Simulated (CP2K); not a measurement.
# H2 (hydrogen) at HF/aug-cc-pVTZ

What is the vertical singlet–triplet gap of H2 (hydrogen) at HF/aug-cc-pVTZ? 

Program for the calculation: CP2K 2026.2.

4 further runs of the same task are left out: 2 that didn't finish, 2 set aside as unsound or not needed.

**What is known from experiment.**

H₂ is two protons held by a single σ bond made of one electron pair, and its light nuclei make zero-point motion and isotopic mass matter in almost every measured energy. Coulomb explosion imaging of a supersonic jet gives an equilibrium distance of 1.34 a.u., from a Morse fit to the measured potential [9]. This is unusually short against the accepted value of about 1.4 a.u. and is a poor test of a calculated bond length.

The strength of the bond has been measured very precisely in D₂. Laser spectroscopy of a supersonic beam gives an adiabatic ionization energy of 124745.39374 ± 0.00003 cm⁻¹ between rovibrational ground levels, and a thermochemical cycle then gives D₀ = 36748.36228 ± 0.00003 cm⁻¹ for the centroid of the N = 0 level [5]. The static well depth of D₂ is greater than D₀ by the zero-point energy, roughly 0.19 eV. The static adiabatic ionization energy lies above the measured one by roughly 0.09 eV, because the ion is more weakly bound and has less zero-point energy.

Rotation of H₂ appears in the Raman spectrum of para-enriched gas at about 3 bar and room temperature, with lines at 355 (J = 0→2), 586 (1→3), 812 (2→4) and 1032 cm⁻¹ (3→5) [6]. High in the ground-state well, the v = 11 levels of H₂ with J = 1, 3, 4 and 5 lie at 32937.7554 ± 0.0016, 33186.4791 ± 0.0016, 33380.1025 ± 0.0033 and 33615.5371 ± 0.0018 cm⁻¹ above v = 0, J = 0; they were extracted from two-photon EF–X transitions using known EF level energies [7]. They test the anharmonic part of the potential, not a harmonic frequency.

Electronic excitation weakens the bond. In VUV absorption of D₂, the B state has its v = 0 and v = 1 levels (J = 0) at 90633.47 and 91575.79 cm⁻¹ above the ground level, each ± 0.03 cm⁻¹ [4], a much smaller vibrational spacing than in the ground state. The C ¹Πᵤ⁻ level with v = 0, J = 1 lies at 99424.672 ± 0.006 cm⁻¹, an earlier laser value quoted in [4]. The Q(1) line of the D–X (0,0) band of D₂ is at 113162.66 ± 0.06 cm⁻¹ [8].

Electron energy loss shows broader envelopes. Fits averaged over beam energies of 14–25 keV put the main excitation peak at 12.67 ± 0.02 eV in H₂ and 12.80 ± 0.04 eV in D₂, for gas at about 30 K [2]. A fit with three excitation peaks at 18.6 keV, on gas with 96 % D₂, gives 11.793 ± 0.020, 12.730 ± 0.005 and 14.875 ± 0.011 eV [3]. The two D₂ values near 12.8 eV are not the same quantity: the first is the only excitation peak in its fit, the second is one of three.

The closed shell interacts only weakly with rare gases. At room temperature, the second virial coefficient of the deuteron shielding of dilute D₂, after subtraction of an estimated bulk susceptibility term, is −0.55 ± 0.20 in He, 0.27 ± 0.09 in Ne and −3.78 ± 0.62 ppm mL/mol in Ar [1]. The Ne value is a small difference of two large terms and is opposite in sign to the calculated −0.38 ppm mL/mol, so its sign is not secure.

Sources

[1] "Weak intermolecular interactions in gas-phase NMR" (2011, arXiv:1107.5261)
[2] "Electron scattering on hydrogen and deuterium molecules at 14-25 keV by the "Troitsk nu-mass" experiment" (2016, arXiv:1603.04243)
[3] "Precision measurement of the electron energy-loss function in tritium and deuterium gas for the KATRIN experiment" (2021, arXiv:2105.06930)
[4] "VUV Fourier-transform absorption study of the Lyman and Werner bands in D2" (2012, arXiv:1204.3024)
[5] "Improved Ionization and Dissociation Energies of the Deuterium Molecule" (2022, arXiv:2202.00532)
[6] "Reconversion of Parahydrogen Gas in Surfactant-Coated Glass NMR Tubes" (2023, doi:10.3390/molecules28052329)
[7] "Precision measurements and test of molecular theory in highly excited vibrational states of H2 (v = 11)" (2016, doi:10.1007/s00340-016-6570-1)
[8] "VUV Spectroscopic Study of the D^1\Pi State of Molecular Deuterium" (2013, arXiv:1301.0415)
[9] "Determination of the He-He, Ne-Ne, Ar-Ar, and H$_{2}$ interaction potential by wave function imaging" (2018, arXiv:1802.02787)

The runs below aren't set against these values.

**1. The system as given**

The species is H2 (2 atoms), meant as a singlet with charge 0. As SMILES, `[H][H]`. The coordinates come from a PBE0-D4/def2-TZVP relaxation.

Bond lengths: H1–H2 0.746 Å.

**2. A single-point energy at HF/aug-cc-pVTZ**

File gas.inp:

```
&GLOBAL
  PROJECT_NAME gas
  RUN_TYPE ENERGY
  PRINT_LEVEL MEDIUM
&END GLOBAL

&FORCE_EVAL
  METHOD QS
  &DFT
    BASIS_SET_FILE_NAME ./aug_cc_pvtz.basis
    POTENTIAL_FILE_NAME POTENTIAL
    &QS
      METHOD GAPW
      EPS_DEFAULT 1.0E-10
    &END QS
    &MGRID
      CUTOFF 280
      REL_CUTOFF 50
      NGRIDS 4
    &END MGRID
    &POISSON
      PERIODIC NONE
      POISSON_SOLVER WAVELET
    &END POISSON
    &SCF
      SCF_GUESS ATOMIC
      EPS_SCF 1.0E-07
      MAX_SCF 80
      ADDED_MOS 10
      &DIAGONALIZATION
        ALGORITHM STANDARD
      &END DIAGONALIZATION
      &MIXING
        METHOD DIRECT_P_MIXING
        ALPHA 0.4
      &END MIXING
    &END SCF
    &XC
      &XC_FUNCTIONAL NONE
      &END XC_FUNCTIONAL
      &HF
        FRACTION 1
        &SCREENING
          EPS_SCHWARZ 1.0E-10
        &END SCREENING
        &MEMORY
          MAX_MEMORY 1050
        &END MEMORY
      &END HF
    &END XC
    &PRINT
      &MOMENTS
        PERIODIC F
        REFERENCE COM
        MAX_MOMENT 1
      &END MOMENTS
      &MO ON
        ENERGIES T
        OCCUPATION_NUMBERS T
        NDIGITS 6
        &EACH
          QS_SCF 0
        &END EACH
        ADD_LAST NUMERIC
      &END MO
      &LOWDIN ON
      &END LOWDIN
      &HIRSHFELD OFF
      &END HIRSHFELD
    &END PRINT
  &END DFT
  &SUBSYS
    &CELL
      ABC 12.2 12.2 12.2
      PERIODIC NONE
    &END CELL
    &COORD
      H      6.419300     6.000800     6.265500
      H      5.780700     6.199200     5.934500
    &END COORD
    &KIND H
      BASIS_SET aug-cc-pVTZ
      POTENTIAL ALL
      LEBEDEV_GRID 194
      RADIAL_GRID 100
    &END KIND
  &END SUBSYS
&END FORCE_EVAL
```

Launch:

```console
$ OMP_NUM_THREADS=1 cp2k.psmp gas.inp > gas.out
```

The program printed, shortened:

```text
CP2K| version string:                                       CP2K version 2026.2
[...]
 GLOBAL| Method name                                                        CP2K
[...]
 GLOBAL| Run type                                                         ENERGY
[...]
 DFT| Spin restricted Kohn-Sham (RKS) calculation                            RKS
 DFT| Multiplicity                                                             1
[...]
 DFT| Charge                                                                   0
[...]
 QS| Method:                                                                GAPW
[...]
 QS| Density cutoff [a.u.]:                                                140.0
[...]
 QS| Relative density cutoff [a.u.]:                                        25.0
[...]
                             - Atoms:                                          2
[...]
                             - Spherical basis functions:                     46
[...]
 Number of electrons:                                                          2
[...]
     1 P_Mix/Diag. 0.40E+00    1.1     1.16150629        -0.8529976950 -8.53E-01
[...]
    13 DIIS/Diag.  0.21E-07    0.6     0.00000001        -1.1329661622 -5.35E-14
  *** SCF run converged in    13 steps ***
[...]
  Overlap energy of the core charge distribution:               0.00000043911867
  Self energy of the core charge distribution:                 -2.82094791773878
  Core Hamiltonian energy:                                      0.96778234552325
  Hartree energy:                                               1.10052286873497
  Exchange-correlation energy:                                  0.00000000000000
  Hartree-Fock Exchange energy:                                -0.65662466880582
[...]
                     Mulliken Population Analysis
 #  Atom  Element  Kind  Atomic population                           Net charge
       1     H        1          1.000000                             -0.000000
       2     H        1          1.000000                              0.000000
 # Total charge                              2.000000                 -0.000000
[...]
  Dipole moment [Debye]
    X= -0.3448707E-10 Y= -0.1749782E-10 Z= -0.2713488E-10  Total=      0.0000000
 ENERGY| Total FORCE_EVAL ( QS ) energy [hartree]             -1.132966162168954
[...]
```

Wall time 9.6 s (1 thread of Arm Neoverse V2, shared host); peak memory 0.72 GiB.

**3. The triplet, same level**

File gas.inp:

```
&GLOBAL
    PROJECT gas
    RUN_TYPE ENERGY
    PRINT_LEVEL MEDIUM
&END GLOBAL

&FORCE_EVAL
    METHOD Quickstep
    &DFT
        BASIS_SET_FILE_NAME ./aug_cc_pvtz.basis
        POTENTIAL_FILE_NAME POTENTIAL
        CHARGE 0
        MULTIPLICITY 3
        SPIN_POLARIZED T
        &QS
            METHOD GAPW
            EPS_DEFAULT 1.0E-10
        &END QS
        &MGRID
            CUTOFF 280
            REL_CUTOFF 50
            NGRIDS 4
        &END MGRID
        &POISSON
            PERIODIC NONE
            POISSON_SOLVER WAVELET
        &END POISSON
        &SCF
            SCF_GUESS ATOMIC
            EPS_SCF 1.0E-07
            MAX_SCF 80
            ADDED_MOS 10
            &DIAGONALIZATION
                ALGORITHM STANDARD
            &END DIAGONALIZATION
            &MIXING
                METHOD DIRECT_P_MIXING
                ALPHA 0.4
            &END MIXING
        &END SCF
        &XC
            &XC_FUNCTIONAL NONE
            &END XC_FUNCTIONAL
            &HF
                FRACTION 1
                &SCREENING
                    EPS_SCHWARZ 1.0E-10
                    SCREEN_ON_INITIAL_P F
                &END SCREENING
                &INTERACTION_POTENTIAL
                    POTENTIAL_TYPE COULOMB
                &END INTERACTION_POTENTIAL
                &MEMORY
                    MAX_MEMORY 1050
                &END MEMORY
            &END HF
        &END XC
        &PRINT
            &MOMENTS
                PERIODIC F
                REFERENCE COM
                MAX_MOMENT 1
            &END MOMENTS
            &MO ON
                ENERGIES T
                OCCUPATION_NUMBERS T
                NDIGITS 6
                &EACH
                    QS_SCF 0
                &END EACH
                ADD_LAST NUMERIC
            &END MO
            &LOWDIN ON
            &END LOWDIN
            &HIRSHFELD OFF
            &END HIRSHFELD
        &END PRINT
    &END DFT
    &SUBSYS
        &CELL
            ABC [angstrom] 12.2 12.2 12.2
            PERIODIC NONE
        &END CELL
        &COORD
            H      0.319300    -0.099200     0.165500
            H     -0.319300     0.099200    -0.165500
        &END COORD
        &TOPOLOGY
            &CENTER_COORDINATES
            &END CENTER_COORDINATES
        &END TOPOLOGY
        &KIND H
            BASIS_SET aug-cc-pVTZ
            POTENTIAL ALL
            LEBEDEV_GRID 194
            RADIAL_GRID 100
        &END KIND
    &END SUBSYS
&END FORCE_EVAL
```

Launch:

```console
$ OMP_NUM_THREADS=1 cp2k.psmp -i gas.inp > gas.out 2>&1
```

The program printed, shortened:

```text
CP2K| version string:                                       CP2K version 2026.2
[...]
 GLOBAL| Method name                                                        CP2K
[...]
 GLOBAL| Run type                                                         ENERGY
[...]
 DFT| Spin unrestricted (spin-polarized) Kohn-Sham calculation               UKS
 DFT| Multiplicity                                                             3
[...]
 DFT| Charge                                                                   0
[...]
 QS| Method:                                                                GAPW
[...]
 QS| Density cutoff [a.u.]:                                                140.0
[...]
 QS| Relative density cutoff [a.u.]:                                        25.0
[...]
                             - Atoms:                                          2
[...]
                             - Spherical basis functions:                     46
[...]
 Number of electrons:                                                          2
[...]
     1 P_Mix/Diag. 0.40E+00    1.2     3.44057588        -1.2947214248 -1.29E+00
[...]
    20 DIIS/Diag.  0.11E-07    0.8     0.00000003        -0.7805077951 -9.79E-11
  *** SCF run converged in    20 steps ***
[...]
  Overlap energy of the core charge distribution:               0.00000043911867
  Self energy of the core charge distribution:                 -2.82094791773878
  Core Hamiltonian energy:                                      1.04265727260970
  Hartree energy:                                               1.34011643321470
  Exchange-correlation energy:                                  0.00000000000000
  Hartree-Fock Exchange energy:                                -0.62563104184284
[...]
  Ideal and single determinant S**2 :                    2.000000       2.000000
[...]
                     Mulliken Population Analysis
 #  Atom  Element  Kind  Atomic population (alpha,beta) Net charge  Spin moment
       1     H        1         1.000002     0.000000    -0.000002     1.000002
       2     H        1         0.999998     0.000000     0.000002     0.999998
 # Total charge and spin        2.000000     0.000000    -0.000000     2.000000
[...]
  Dipole moment [Debye]
    X= -0.1990204E-04 Y=  0.4605679E-05 Z= -0.9541047E-05  Total=      0.0000225
 ENERGY| Total FORCE_EVAL ( QS ) energy [hartree]             -0.780507795117545
[...]
```

Wall time 18 s (1 thread of Arm Neoverse V2, shared host); peak memory 0.77 GiB.

**4. Results**

Level: HF/aug-cc-pVTZ.

```
                                        quantity        value
                           singlet: total energy  -1.13297 Eh
                          singlet: dipole moment       0.00 D
                            singlet: HOMO energy    -16.13 eV
                            singlet: LUMO energy      1.43 eV
                          singlet: HOMO–LUMO gap     17.56 eV
                           triplet: total energy  -0.78051 Eh
                          triplet: dipole moment       0.00 D
     triplet: HOMO energy (highest over α and β)     -5.87 eV
                                   triplet: ⟨S²⟩        2.000
vertical energy of the triplet above the singlet     9.591 eV
```

What this shows: At this shape the triplet lies 9.59 eV (925 kJ/mol) above the singlet.
